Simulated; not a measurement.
**SrCd2Ge2: element swaps in one structure**

Aim: put other elements on the sites of SrCd2Ge2 (Ge → Sn, Sr → Be), relax each crystal within the symmetry of the start, and see how size, gap and stability follow.

Method: DFT PBEsol, scalar-relativistic, plane waves, PAW.

1 further run of the same task is left out (set aside as unsound or not needed).

**1. The system as given**

Symmetry: I4/mmm, No. 139, tetragonal system. Conventional cell: a = 4.460 Å, b = 4.460 Å, c = 11.678 Å, α = 90.00°, β = 90.00°, γ = 90.00°. Sr (site symmetry 4/mmm) has 8 Ge at 3.40 Å and 8 Cd at 3.67 Å as nearest neighbours. Around Cd (site symmetry -4m2) lie 4 Ge at 2.78 Å and 4 Cd at 3.15 Å. Ge (site symmetry 4mm) has 1 Ge at 2.53 Å and 4 Cd at 2.78 Å as nearest neighbours.

Coordinates:

```
CELL_PARAMETERS angstrom
-2.22982 2.22982 5.83908
2.22982 -2.22982 5.83908
2.22982 2.22982 -5.83908
ATOMIC_POSITIONS crystal
Sr 0.00000 0.00000 0.00000
Cd 0.75000 0.25000 0.50000
Cd 0.25000 0.75000 0.50000
Ge 0.39184 0.39184 0.00000
Ge 0.60816 0.60816 0.00000
```

It is the result of an earlier relaxation at this level (volume 23.23 Å³/atom; gap on the mesh: none (metal)).

**2. Ge → Sn, Sr → Be: the starting cell**

BeCd2Sn2 starts from the relaxed positions of SrCd2Ge2, with all lengths scaled by 0.942, a guess from tabulated radii.

**3. Quick check of gap, pressure and forces (BeCd2Sn2)**

Input file input.yaml:

```yaml
crystal:
  lattice:
    - [-2.100553914, 2.100553914, 5.5005712562]
    - [2.100553914, -2.100553914, 5.5005712562]
    - [2.100553914, 2.100553914, -5.5005712562]
  atoms:
    - { symbol: Be, position: [0.0, 0.0, 0.0] }
    - { symbol: Cd, position: [0.75, 0.25, 0.5] }
    - { symbol: Cd, position: [0.25, 0.75, 0.5] }
    - { symbol: Sn, position: [0.3918402122, 0.3918402122, 0.0] }
    - { symbol: Sn, position: [0.6081597878, 0.6081597878, 0.0] }
basis:
  ecutwfc: 420
kpoints:
  mp_grid: { grid: [6, 6, 6] }
hamiltonian:
  xc: pbesol
scf:
  occupations: { method: gaussian, width: 0.1 }
output:
  forces: true
  stress: true
  eigenvalues: true
```

Run with:

```bash
dft run input.yaml --threads 1 --pin off --max-ram 2560MiB --backend cpu --events-out ev --progress --plain --runs-dir out
```

What it wrote, cut to the lines that bear on the results:

```text
[...]
SCF converged after 7 iterations
Free energy (F): -28352.809264 eV
[...]
E sigma→0 (E₀):  -28352.804374 eV
Entropy (-TS):   -0.009779 eV (-1.956 meV/atom)
Fermi energy:    13.856910 eV
[...]
--- Forces (eV/Å), atoms counted from 1 ---
  atom   1  Be     0.00000000    -0.00000000     0.00000000
  atom   2  Cd     0.00000000     0.00000000     0.00000000
  atom   3  Cd     0.00000000    -0.00000000     0.00000000
  atom   4  Sn     0.00000000     0.00000000    -1.04562601
  atom   5  Sn     0.00000000     0.00000000     1.04562601
[...]
--- Stress (GPa, compression-positive) ---
       18.913176       0.000000       0.000000
        0.000000      18.913176      -0.000000
        0.000000      -0.000000      37.458213
  P = ⅓ Tr σ = 25.0949 GPa (250.949 kbar)
--- Band table (eV; the first three rows and the last of 30) ---
[...]
```

Wall time 8 s (1 thread of Arm Neoverse V1, shared host); peak memory 0.4 GiB.

Read-out: pressure 25.1 GPa, largest force 1.05 eV/Å, gap on this mesh none (metal). With stress or forces this large, a rough relaxation on a coarse mesh goes ahead of the careful one.

(Continued in part 2 of 3.)
